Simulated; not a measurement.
# As₂H₂+ (quartet): correlated methods under varied settings

What do other methods and options give for As₂H₂+ (quartet) at this geometry, and how long do they take?

Program: an electronic-structure code, Gaussian basis. Level of theory: the settings change from run to run. These are calculated values, not measurements.

20 further runs of the same task are left out: 6 that didn't finish, 14 set aside as unsound or not needed. Runs told in other sessions of the task aren't counted.

## 1. The system

The geometry is a PBE0/def2-TZVP stationary point (not a proven minimum) of the parent state, kept for this charge and spin. No spin-orbit coupling is included. The filled d shell of As may be among the frozen orbitals whatever the setting's name suggests.

4 atoms, charge 1, spin multiplicity 4.

Atoms are counted from 1 here; the program's logs count them from 0.

Bond lengths: As1–As2 2.411 Å, As1–H3 1.530 Å, As2–H4 1.530 Å. Angles: As2–As1–H3 92.6°, As1–As2–H4 92.6°.

## 2. CCSD(T)/6-31G

in.yaml

```yaml
crystal:
  periodic: [false, false, false]
  atoms:
    - {symbol: As, position_ang: [0.014278, -0.034459, 1.204926]}
    - {symbol: As, position_ang: [0.014281, 0.034458, -1.204926]}
    - {symbol: H, position_ang: [-1.061382, 1.049446, 1.305639]}
    - {symbol: H, position_ang: [-1.061448, -1.049378, -1.305639]}
basis:
  gaussian: {orbitals: 6-31G}
total_charge: 1
magnetization: {spin_polarized: true, initial_magnetization: 3}
hamiltonian: {xc: {name: PBE}}
correlation: {method: ccsd_t, electrons: outside_noble_gas}
```

The run is started by

```
$ dft run in.yaml --threads 1 --pin off --events-out ev --progress --plain --max-ram 2393MiB
```

The program printed:

```text
Functional definition: PBE
  name "PBE"
  cite "Perdew, Burke & Ernzerhof, Phys. Rev. Lett. 77, 3865 (1996) doi:10.1103/PhysRevLett.77.3865"
  parent pbe
  parameter kappa = 0.804
  parameter beta = 0.06672455060314922
  exchange = pbe_x(kappa = kappa, mu = beta*pi^2/3)
  correlation = pbe_c(beta = beta)
569 factors; integrals over basis functions are off by at most 3.7e-4 eV
mean field evaluation 1: about -121665.7478 eV, gradient 7.3e0 eV
mean field evaluation 2: about -121665.7371 eV, gradient 7.3e0 eV
mean field evaluation 4: about -121666.2090 eV, gradient 1.8e0 eV
mean field evaluation 8: about -121666.2172 eV, gradient 5.1e-2 eV
mean field evaluation 16: about -121666.2172 eV, gradient 9.2e-6 eV
mean field -121666.21724083 eV, -4471.1510152763 hartree, gradient 9.2e-6 eV, S^2 3.753724; 0 other end points of the search recorded, 0 dependent functions left out
28 core orbitals not correlated: weight in the atoms' cores, before any rotation towards them, 0.999 or more for the frozen orbitals, at most 0.000 for the correlated occupied ones
reference -121593.92789591 eV, -4468.4944308502 hartree; 7, 4 occupied and 27, 30 virtual orbitals, 569 factors
second order -2.33377450 eV of doubles, -0.31646644 eV of singles
cycle   1  -3.03435564 eV  change   -3.9e-1 eV  update   5.8e-2
cycle   2  -3.22449657 eV  change   -1.9e-1 eV  update   2.4e-2
cycle   3  -3.24247816 eV  change   -1.8e-2 eV  update   7.7e-3
cycle   4  -3.24565515 eV  change   -3.2e-3 eV  update   3.5e-3
cycle   5  -3.24623929 eV  change   -5.8e-4 eV  update   1.2e-3
cycle   6  -3.24619450 eV  change    4.5e-5 eV  update   3.7e-4
cycle   7  -3.24630952 eV  change   -1.2e-4 eV  update   1.4e-4
cycle   8  -3.24632373 eV  change   -1.4e-5 eV  update   5.7e-5
cycle   9  -3.24631898 eV  change    4.8e-6 eV  update   2.3e-5
cycle  10  -3.24632168 eV  change   -2.7e-6 eV  update   1.0e-5
perturbative correction -0.06035680 eV, -0.0022180717 hartree
Total energy: -121597.23457440 eV, -4468.6159490432 hartree
```

Run time: 2.3 s. Hardware: 1 thread of Intel Xeon Platinum 8488C, shared host.

From the report: ⟨S²⟩ of the determinant 3.754 (pure quartet: 3.75); correlation -3.3067 eV; T1 0.025; largest double amplitude 0.08. The orbitals are Kohn-Sham ones, so correlation energy and T1 don't compare with those on Hartree-Fock orbitals.

## 3. CCSD on UHF/STO-3G

Edit in.yaml of step 2 so:

```diff
@@ -8,6 +8,5 @@
 basis:
-  gaussian: {orbitals: 6-31G}
+  gaussian: {orbitals: STO-3G}
 total_charge: 1
 magnetization: {spin_polarized: true, initial_magnetization: 3}
-hamiltonian: {xc: {name: PBE}}
-correlation: {method: ccsd_t, electrons: outside_noble_gas}
+correlation: {method: ccsd, electrons: outside_noble_gas}
```

Same command.

The program printed:

```text
Functional definition: HF
  name "HF"
  cite "Fock, Z. Phys. 61, 126 (1930) doi:10.1007/BF01340294"
  parent pbe
  exchange = exact_x
  correlation = 0
380 factors; integrals over basis functions are off by at most 1.9e-5 eV
mean field evaluation 1: about -120260.2571 eV, gradient 4.2e0 eV
mean field evaluation 2: about -120260.2671 eV, gradient 4.2e0 eV
mean field evaluation 4: about -120260.6624 eV, gradient 7.0e-1 eV
mean field evaluation 8: about -120260.6790 eV, gradient 3.0e-6 eV
mean field evaluation 16: about -120260.6548 eV, gradient 7.4e-1 eV
mean field evaluation 32: about -120258.1252 eV, gradient 5.3e-4 eV
mean field -120260.67903817 eV, -4419.4984390369 hartree, gradient 4.3e-6 eV, S^2 3.790087; 3 other end points of the search recorded, 0 dependent functions left out
determinant -120260.67903817 eV, -4419.4984390369 hartree, with singles and doubles -120262.44221937 eV, -4419.5632347507 hartree
determinant -120258.12516626 eV, -4419.4045859750 hartree, with singles and doubles -120260.44848124 eV, -4419.4899662258 hartree
28 core orbitals not correlated: weight in the atoms' cores, before any rotation towards them, 0.996 or more for the frozen orbitals, at most 0.003 for the correlated occupied ones
reference -120260.67903817 eV, -4419.4984390369 hartree; 7, 4 occupied and 3, 6 virtual orbitals, 380 factors
second order -1.09214067 eV of doubles, -0.00000000 eV of singles
cycle   1  -1.76367122 eV  change   -4.9e-4 eV  update   5.0e-4
cycle   2  -1.76424216 eV  change   -5.7e-4 eV  update   3.5e-4
cycle   3  -1.76416317 eV  change    7.9e-5 eV  update   9.7e-5
cycle   4  -1.76411106 eV  change    5.2e-5 eV  update   3.7e-5
cycle   5  -1.76413911 eV  change   -2.8e-5 eV  update   1.3e-5
cycle   6  -1.76415950 eV  change   -2.0e-5 eV  update   4.0e-6
cycle   7  -1.76416381 eV  change   -4.3e-6 eV  update   9.6e-7
Total energy: -120262.44320198 eV, -4419.5632708609 hartree
```

It took 0.87 s on 1 thread of Intel Xeon Platinum 8488C, shared host.

From the report: ⟨S²⟩ of the determinant 3.790 (pure quartet: 3.75); correlation -1.7642 eV; T1 0.017; largest double amplitude 0.12.

## 4. CCSD/STO-3G

Edit in.yaml of step 3 so:

```diff
@@ -11,2 +11,3 @@
 magnetization: {spin_polarized: true, initial_magnetization: 3}
+hamiltonian: {xc: {name: B3LYP}}
 correlation: {method: ccsd, electrons: outside_noble_gas}
```

The command is unchanged.

The program printed:

```text
Functional definition: B3LYP
  name "B3LYP"
  cite "Stephens, Devlin, Chabalowski & Frisch, J. Phys. Chem. 98, 11623 (1994) doi:10.1021/j100096a001"
  cite "Becke, Phys. Rev. A 38, 3098 (1988) doi:10.1103/PhysRevA.38.3098"
  cite "Lee, Yang & Parr, Phys. Rev. B 37, 785 (1988) doi:10.1103/PhysRevB.37.785"
  cite "Vosko, Wilk & Nusair, Can. J. Phys. 58, 1200 (1980) doi:10.1139/p80-159"
  parameter a0 = 0.2
  parameter ax = 0.72
  parameter ac = 0.81
  exchange = (1 - a0 - ax)*slater_x + ax*b88_x + a0*exact_x
  correlation = (1 - ac)*vwn_rpa_c + ac*lyp_c
380 factors; integrals over basis functions are off by at most 1.9e-5 eV
mean field evaluation 1: about -120329.6490 eV, gradient 2.6e0 eV
mean field evaluation 2: about -120329.6393 eV, gradient 2.6e0 eV
mean field evaluation 4: about -120329.7417 eV, gradient 3.2e-1 eV
mean field evaluation 8: about -120329.7435 eV, gradient 2.1e-3 eV
mean field -120329.74352585 eV, -4422.0365121454 hartree, gradient 5.8e-6 eV, S^2 3.755040; 0 other end points of the search recorded, 0 dependent functions left out
28 core orbitals not correlated: weight in the atoms' cores, before any rotation towards them, 0.994 or more for the frozen orbitals, at most 0.002 for the correlated occupied ones
reference -120260.18554128 eV, -4419.4803033605 hartree; 7, 4 occupied and 3, 6 virtual orbitals, 380 factors
second order -1.23453186 eV of doubles, -0.10210146 eV of singles
cycle   1  -1.70630458 eV  change   -3.7e-1 eV  update   6.0e-2
cycle   2  -1.92507893 eV  change   -2.2e-1 eV  update   2.7e-2
cycle   3  -1.94297792 eV  change   -1.8e-2 eV  update   8.1e-3
cycle   4  -1.94617270 eV  change   -3.2e-3 eV  update   2.8e-3
cycle   5  -1.94613492 eV  change    3.8e-5 eV  update   8.9e-4
cycle   6  -1.94643548 eV  change   -3.0e-4 eV  update   3.6e-4
cycle   7  -1.94657931 eV  change   -1.4e-4 eV  update   1.2e-4
cycle   8  -1.94653732 eV  change    4.2e-5 eV  update   4.1e-5
cycle   9  -1.94654681 eV  change   -9.5e-6 eV  update   1.5e-5
cycle  10  -1.94654221 eV  change    4.6e-6 eV  update   5.8e-6
Total energy: -120262.13208349 eV, -4419.5518374673 hartree
```

Run time: 1.1 s. Hardware: 1 thread of Intel Xeon Platinum 8488C, shared host.

From the report: ⟨S²⟩ of the determinant 3.755 (pure quartet: 3.75); correlation -1.9465 eV; T1 0.015; largest double amplitude 0.11. The orbitals are Kohn-Sham ones, so correlation energy and T1 don't compare with those on Hartree-Fock orbitals.

## 5. BCCD on UHF/def2-SVP

Edit in.yaml of step 4 so:

```diff
@@ -8,6 +8,5 @@
 basis:
-  gaussian: {orbitals: STO-3G}
+  gaussian: {orbitals: def2-SVP, fitting: {mean_field: def2-universal-jkfit}}
 total_charge: 1
 magnetization: {spin_polarized: true, initial_magnetization: 3}
-hamiltonian: {xc: {name: B3LYP}}
-correlation: {method: ccsd, electrons: outside_noble_gas}
+correlation: {method: bccd, electrons: outside_noble_gas}
```

Same command.

The program printed:

```text
Functional definition: HF
  name "HF"
  cite "Fock, Z. Phys. 61, 126 (1930) doi:10.1007/BF01340294"
  parent pbe
  exchange = exact_x
  correlation = 0
568 factors; integrals over basis functions are off by at most 3.8e-1 eV
mean field evaluation 1: about -121598.0507 eV, gradient 8.1e0 eV
mean field evaluation 2: about -121598.7689 eV, gradient 3.2e0 eV
mean field evaluation 4: about -121598.9469 eV, gradient 5.9e-1 eV
mean field evaluation 8: about -121598.0505 eV, gradient 8.1e0 eV
mean field evaluation 16: about -121598.9575 eV, gradient 1.0e-1 eV
mean field evaluation 32: about -121596.5757 eV, gradient 5.7e-4 eV
mean field evaluation 64: about -121595.7410 eV, gradient 1.3e-1 eV
mean field -121598.95829961 eV, -4468.6792947765 hartree, gradient 7.7e-7 eV, S^2 3.801807; 4 other end points of the search recorded, 0 dependent functions left out
determinant -121598.95829961 eV, -4468.6792947765 hartree, with singles and doubles -121604.29118269 eV, -4468.8752746148 hartree
determinant -121596.57570705 eV, -4468.5917361150 hartree, with singles and doubles -121602.34351012 eV, -4468.8036989680 hartree
determinant -121595.74147460 eV, -4468.5610786377 hartree, with singles and doubles -121601.42744857 eV, -4468.7700343272 hartree
28 core orbitals not correlated: weight in the atoms' cores, before any rotation towards them, 1.000 or more for the frozen orbitals, at most 0.000 for the correlated occupied ones
reference -121598.95829961 eV, -4468.6792947765 hartree; 7, 4 occupied and 39, 42 virtual orbitals, 568 factors
second order -4.29682542 eV of doubles, -0.00000000 eV of singles
cycle   1  -5.32628983 eV  change    6.6e-3 eV  update   4.7e-3
cycle   2  -5.32506358 eV  change    1.2e-3 eV  update   1.7e-3
cycle   3  -5.32443331 eV  change    6.3e-4 eV  update   1.1e-3
cycle   4  -5.32492614 eV  change   -4.9e-4 eV  update   5.2e-4
cycle   5  -5.32496852 eV  change   -4.2e-5 eV  update   2.5e-4
cycle   6  -5.32488628 eV  change    8.2e-5 eV  update   1.2e-4
cycle   7  -5.32486820 eV  change    1.8e-5 eV  update   5.3e-5
cycle   8  -5.32486332 eV  change    4.9e-6 eV  update   1.9e-5
cycle   9  -5.32486030 eV  change    3.0e-6 eV  update   7.1e-6
Total energy: -121604.28315991 eV, -4468.8749797830 hartree
```

Run time: 7 s. Hardware: 1 thread of Intel Xeon Platinum 8488C, shared host.

From the report: ⟨S²⟩ of the determinant 3.802 (pure quartet: 3.75); correlation -5.3249 eV; largest double amplitude 0.07.

(Continued in part 2 of 2.)
